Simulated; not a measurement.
# GaH₃ (singlet): the correlation ladder, aug-cc-pVDZ

How much of the correlation energy of GaH₃ (singlet) does each wave-function method recover here?

Program: an electronic-structure code, Gaussian basis. Level of theory: aug-cc-pVDZ, core rule «outside noble gas», up to 14 orbitals frozen. These are calculated values, not measurements.

The runs, in order: UHF; CCSD(T) on RHF; CCSD(T) on UHF; BCCD(T) on RHF; CISD; CCSDT(Q) on RHF; CCSDT(Q) on UHF; CCSDTQ on RHF; CASSCF and MRCISD+Q, 6 electrons in 7 orbitals; CASSCF and NEVPT2, 6 electrons in 7 orbitals; Full CI.

12 further runs of the same task are left out: 5 for a known fault of the program, 1 that didn't finish, 6 set aside as unsound or not needed. Runs told in other sessions of the task aren't counted.

## Step 1: The geometry

The geometry is a PBE0/def2-TZVP stationary point (not a proven minimum) of the parent state, kept for this charge and spin. No spin-orbit coupling is included. The filled d shell of Ga may be among the frozen orbitals whatever the setting's name suggests.

4 atoms, charge 0, spin multiplicity 1.

Atoms are counted from 1 here; the program's logs count them from 0.

Bond lengths: Ga1–H2 1.585 Å, Ga1–H3 1.955 Å, Ga1–H4 1.955 Å, H3–H4 0.811 Å. Angles: H2–Ga1–H3 100.5°, H2–Ga1–H4 100.5°, H3–Ga1–H4 23.9°, Ga1–H3–H4 78.0°, Ga1–H4–H3 78.0°.

In the tables R marks a restricted determinant and U an unrestricted one; 'valence' is the active space of 6 electrons in 7 orbitals; energies count from the table's Hartree-Fock row.

## Step 2: UHF

Contents of in.yaml:

```yaml
crystal:
  periodic: [false, false, false]
  atoms:
    - {symbol: Ga, position_ang: [0.000000, 0.027726, -0.045695]}
    - {symbol: H, position_ang: [0.000000, -1.477599, -0.541473]}
    - {symbol: H, position_ang: [0.405418, -0.220158, 1.851181]}
    - {symbol: H, position_ang: [-0.405418, -0.220158, 1.851181]}
basis:
  gaussian: {orbitals: aug-cc-pVDZ}
magnetization: {spin_polarized: true, initial_magnetization: 0}
hamiltonian: {xc: hf}
output: {orbitals: {seedname: orbitals}}
```

The run is started by

```bash
> dft run in.yaml --threads 1 --pin off --events-out ev --progress --plain --max-ram 4160MiB --backend cpu
```

Standard output:

```text
Functional definition: HF
  name "HF"
  cite "Fock, Z. Phys. 61, 126 (1930) doi:10.1007/BF01340294"
  parent pbe
  exchange = exact_x
  correlation = 0
659 factors; integrals over basis functions are off by at most 1.4e-3 eV
mean field evaluation 1: about -52377.4193 eV, gradient 6.4e0 eV
mean field evaluation 2: about -52377.4197 eV, gradient 6.4e0 eV
mean field evaluation 4: about -52377.9619 eV, gradient 4.2e-1 eV
mean field evaluation 8: about -52377.9671 eV, gradient 6.4e-4 eV
mean field evaluation 16: about -52378.0790 eV, gradient 4.6e-3 eV
mean field evaluation 32: about -52374.6798 eV, gradient 5.4e0 eV
mean field -52378.07899142 eV, -1924.8588997977 hartree, gradient 2.3e-5 eV, S^2 0.449270; 3 other end points of the search recorded, 0 dependent functions left out
reference -52378.07899142 eV, -1924.8588997977 hartree; 17, 17 occupied and 46, 46 virtual orbitals, 659 factors
Total energy: -52378.07899142 eV, -1924.8588997977 hartree
```

It took 1.6 s on 1 thread of AMD EPYC 7R13, shared host.

From the report: ⟨S²⟩ of the determinant 0.449 (pure singlet: 0.00).

The unrestricted solution breaks the spin symmetry, so the restricted determinant is unstable here.

## Step 3: CCSD(T) on RHF

in.yaml, as its differences from that of step 2:

```diff
@@ -9,4 +9,3 @@
   gaussian: {orbitals: aug-cc-pVDZ}
-magnetization: {spin_polarized: true, initial_magnetization: 0}
-hamiltonian: {xc: hf}
-output: {orbitals: {seedname: orbitals}}
+magnetization: {spin_polarized: false}
+correlation: {method: ccsd_t, electrons: outside_noble_gas}
```

Same command.

Standard output, cut to the lines that bear on the results:

```text
Functional definition: HF
  name "HF"
  cite "Fock, Z. Phys. 61, 126 (1930) doi:10.1007/BF01340294"
  parent pbe
[...]
659 factors; integrals over basis functions are off by at most 1.4e-3 eV
[...]
mean field -52377.96713904 eV, -1924.8547892984 hartree, gradient 1.3e-6 eV, S^2 0.000000; 0 other end points of the search recorded, 0 dependent functions left out; unrestricted orbitals would lower it
14 core orbitals not correlated: weight in the atoms' cores, before any rotation towards them, 0.998 or more for the frozen orbitals, at most 0.002 for the correlated occupied ones
reference -52377.96713904 eV, -1924.8547892984 hartree; 3, 3 occupied and 46, 46 virtual orbitals, 659 factors
second order -2.32007637 eV of doubles, -0.00000000 eV of singles
cycle   1  -2.84552305 eV  change   -5.3e-1 eV  update   6.6e-2
[...]
cycle  10  -3.09582809 eV  change   -3.5e-6 eV  update   5.0e-6
perturbative correction -0.04945167 eV, -0.0018173154 hartree
Total energy: -52381.11241880 eV, -1924.9703761978 hartree
```

Run time: 0.84 s. Hardware: 1 thread of AMD EPYC 7R13, shared host.

From the report: correlation -3.1453 eV; T1 0.012; largest double amplitude 0.07.

## Step 4: CCSD(T) on UHF

in.yaml, as its differences from that of step 3:

```diff
@@ -9,3 +9,3 @@
   gaussian: {orbitals: aug-cc-pVDZ}
-magnetization: {spin_polarized: false}
+magnetization: {spin_polarized: true, initial_magnetization: 0}
 correlation: {method: ccsd_t, electrons: outside_noble_gas}
```

Launched as before.

Standard output, cut to the lines that bear on the results:

```text
Functional definition: HF
  name "HF"
  cite "Fock, Z. Phys. 61, 126 (1930) doi:10.1007/BF01340294"
  parent pbe
[...]
659 factors; integrals over basis functions are off by at most 1.4e-3 eV
[...]
mean field -52378.07899142 eV, -1924.8588997977 hartree, gradient 5.7e-6 eV, S^2 0.449270; 6 other end points of the search recorded, 0 dependent functions left out
determinant -52378.07899142 eV, -1924.8588997977 hartree, with singles and doubles -52381.06326538 eV, -1924.9685698427 hartree
determinant -52376.95234792 eV, -1924.8174964127 hartree, with singles and doubles -52379.80137753 eV, -1924.9221963195 hartree
determinant -52377.96713904 eV, -1924.8547892984 hartree, with singles and doubles -52381.10831993 eV, -1924.9702255670 hartree
14 core orbitals not correlated: weight in the atoms' cores, before any rotation towards them, 0.998 or more for the frozen orbitals, at most 0.001 for the correlated occupied ones
reference -52378.07899142 eV, -1924.8588997977 hartree; 3, 3 occupied and 46, 46 virtual orbitals, 659 factors
second order -2.07935035 eV of doubles, -0.00000000 eV of singles
cycle   1  -2.94772492 eV  change   -1.1e-1 eV  update   2.5e-2
[...]
cycle  12  -2.97010514 eV  change   -4.9e-6 eV  update   4.7e-6
perturbative correction -0.05364741 eV, -0.0019715059 hartree
Total energy: -52381.10274398 eV, -1924.9700206545 hartree
```

Run time: 3.5 s. Hardware: 1 thread of AMD EPYC 7R13, shared host.

From the report: ⟨S²⟩ of the determinant 0.449 (pure singlet: 0.00); correlation -3.0238 eV; T1 0.115; largest double amplitude 0.07.

## Step 5: BCCD(T) on RHF

in.yaml, as its differences from that of step 4:

```diff
@@ -9,3 +9,3 @@
   gaussian: {orbitals: aug-cc-pVDZ}
-magnetization: {spin_polarized: true, initial_magnetization: 0}
-correlation: {method: ccsd_t, electrons: outside_noble_gas}
+magnetization: {spin_polarized: false}
+correlation: {method: bccd_t, electrons: outside_noble_gas}
```

Same command.

Standard output, cut to the lines that bear on the results:

```text
Functional definition: HF
  name "HF"
  cite "Fock, Z. Phys. 61, 126 (1930) doi:10.1007/BF01340294"
  parent pbe
[...]
659 factors; integrals over basis functions are off by at most 1.4e-3 eV
[...]
mean field -52377.96713904 eV, -1924.8547892984 hartree, gradient 1.3e-6 eV, S^2 0.000000; 0 other end points of the search recorded, 0 dependent functions left out; unrestricted orbitals would lower it
14 core orbitals not correlated: weight in the atoms' cores, before any rotation towards them, 0.998 or more for the frozen orbitals, at most 0.002 for the correlated occupied ones
reference -52377.96713904 eV, -1924.8547892984 hartree; 3, 3 occupied and 46, 46 virtual orbitals, 659 factors
second order -2.32007637 eV of doubles, -0.00000000 eV of singles
cycle   1  -2.84968872 eV  change   -5.3e-1 eV  update   6.6e-2
[...]
cycle  10  -3.09420242 eV  change   -2.1e-6 eV  update   4.7e-6
perturbative correction -0.05093481 eV, -0.0018718198 hartree
Total energy: -52381.11227627 eV, -1924.9703709598 hartree
```

Wall time 1 s (1 thread of AMD EPYC 7R13, shared host).

From the report: correlation -3.1451 eV; largest double amplitude 0.07.

## Step 6: CISD

in.yaml, as its differences from that of step 5:

```diff
@@ -9,3 +9,2 @@
   gaussian: {orbitals: aug-cc-pVDZ}
-magnetization: {spin_polarized: false}
-correlation: {method: bccd_t, electrons: outside_noble_gas}
+correlation: {active_space: {ras: {orbitals: [3, 0, 46], electrons: 6, max_holes: 2, max_particles: 2}, fixed_orbitals: true}}
```

Same command.

Standard output:

```text
Functional definition: HF
  name "HF"
  cite "Fock, Z. Phys. 61, 126 (1930) doi:10.1007/BF01340294"
  parent pbe
  exchange = exact_x
  correlation = 0
659 factors; integrals over basis functions are off by at most 1.4e-3 eV
mean field evaluation 1: about -52377.4193 eV, gradient 9.1e0 eV
mean field evaluation 2: about -52377.4197 eV, gradient 9.1e0 eV
mean field evaluation 4: about -52377.9618 eV, gradient 6.0e-1 eV
mean field evaluation 8: about -52377.9671 eV, gradient 8.3e-4 eV
mean field -52377.96713904 eV, -1924.8547892984 hartree, gradient 1.3e-6 eV, S^2 0.000000; 0 other end points of the search recorded, 0 dependent functions left out
reference -52377.96713904 eV, -1924.8547892984 hartree; 17, 17 occupied and 46, 46 virtual orbitals, 659 factors
state -52380.91014907 eV, -1924.9629429223 hartree
Total energy: -52380.91014907 eV, -1924.9629429223 hartree
```

Run time: 0.93 s. Hardware: 1 thread of AMD EPYC 7R13, shared host.

From the report: 13,327 determinants.

## Step 7: CCSDT(Q) on RHF

in.yaml, as its differences from that of step 6:

```diff
@@ -9,2 +9,3 @@
   gaussian: {orbitals: aug-cc-pVDZ}
-correlation: {active_space: {ras: {orbitals: [3, 0, 46], electrons: 6, max_holes: 2, max_particles: 2}, fixed_orbitals: true}}
+magnetization: {spin_polarized: false}
+correlation: {method: ccsdt_q, electrons: outside_noble_gas}
```

Same command.

Standard output, cut to the lines that bear on the results:

```text
Functional definition: HF
  name "HF"
  cite "Fock, Z. Phys. 61, 126 (1930) doi:10.1007/BF01340294"
  parent pbe
[...]
1107 factors; integrals over basis functions are off by at most 2.4e-7 eV
[...]
mean field -52377.96721612 eV, -1924.8547921312 hartree, gradient 1.2e-6 eV, S^2 0.000000; 0 other end points of the search recorded, 0 dependent functions left out; unrestricted orbitals would lower it
14 core orbitals not correlated: weight in the atoms' cores, before any rotation towards them, 0.998 or more for the frozen orbitals, at most 0.002 for the correlated occupied ones
reference -52377.96721612 eV, -1924.8547921312 hartree; 3, 3 occupied and 46, 46 virtual orbitals, 1107 factors
second order -2.32008633 eV of doubles, -0.00000000 eV of singles
cycle   1  -2.84552058 eV  change   -5.3e-1 eV  update   6.9e-2
[...]
cycle  15  -3.15880120 eV  change    5.0e-7 eV  update   2.1e-7
perturbative correction -0.00176669 eV, -0.0000649246 hartree
Total energy: -52381.12778401 eV, -1924.9709408587 hartree
```

Run time: 4.9 s. Hardware: 1 thread of AMD EPYC 7R13, shared host; peak memory 0.25 GiB.

From the report: correlation -3.1606 eV; T1 0.012; largest double amplitude 0.08.

## Step 8: CCSDT(Q) on UHF

in.yaml, as its differences from that of step 7:

```diff
@@ -9,3 +9,3 @@
   gaussian: {orbitals: aug-cc-pVDZ}
-magnetization: {spin_polarized: false}
+magnetization: {spin_polarized: true, initial_magnetization: 0}
 correlation: {method: ccsdt_q, electrons: outside_noble_gas}
```

Same command.

Standard output, cut to the lines that bear on the results:

```text
Functional definition: HF
  name "HF"
  cite "Fock, Z. Phys. 61, 126 (1930) doi:10.1007/BF01340294"
  parent pbe
[...]
1107 factors; integrals over basis functions are off by at most 2.4e-7 eV
[...]
mean field -52378.07906875 eV, -1924.8589026394 hartree, gradient 2.6e-6 eV, S^2 0.449270; 6 other end points of the search recorded, 0 dependent functions left out
determinant -52378.07906875 eV, -1924.8589026394 hartree, with singles and doubles -52381.06334990 eV, -1924.9685729489 hartree
determinant -52376.95242406 eV, -1924.8174992106 hartree, with singles and doubles -52379.80145859 eV, -1924.9221992987 hartree
determinant -52377.96721612 eV, -1924.8547921312 hartree, with singles and doubles -52381.10840344 eV, -1924.9702286361 hartree
14 core orbitals not correlated: weight in the atoms' cores, before any rotation towards them, 0.998 or more for the frozen orbitals, at most 0.001 for the correlated occupied ones
reference -52378.07906875 eV, -1924.8589026394 hartree; 3, 3 occupied and 46, 46 virtual orbitals, 1107 factors
second order -2.07935885 eV of doubles, -0.00000000 eV of singles
cycle   1  -2.55960349 eV  change   -4.8e-1 eV  update   6.8e-2
[...]
cycle  19  -3.04153837 eV  change   -2.0e-8 eV  update   2.9e-7
perturbative correction -0.00209975 eV, -0.0000771642 hartree
Total energy: -52381.12270686 eV, -1924.9707542771 hartree
```

It took 26 s on 1 thread of AMD EPYC 7R13, shared host; peak memory 0.41 GiB.

From the report: ⟨S²⟩ of the determinant 0.449 (pure singlet: 0.00); correlation -3.0436 eV; T1 0.125; largest double amplitude 0.08.

[end of part 1 of 2]
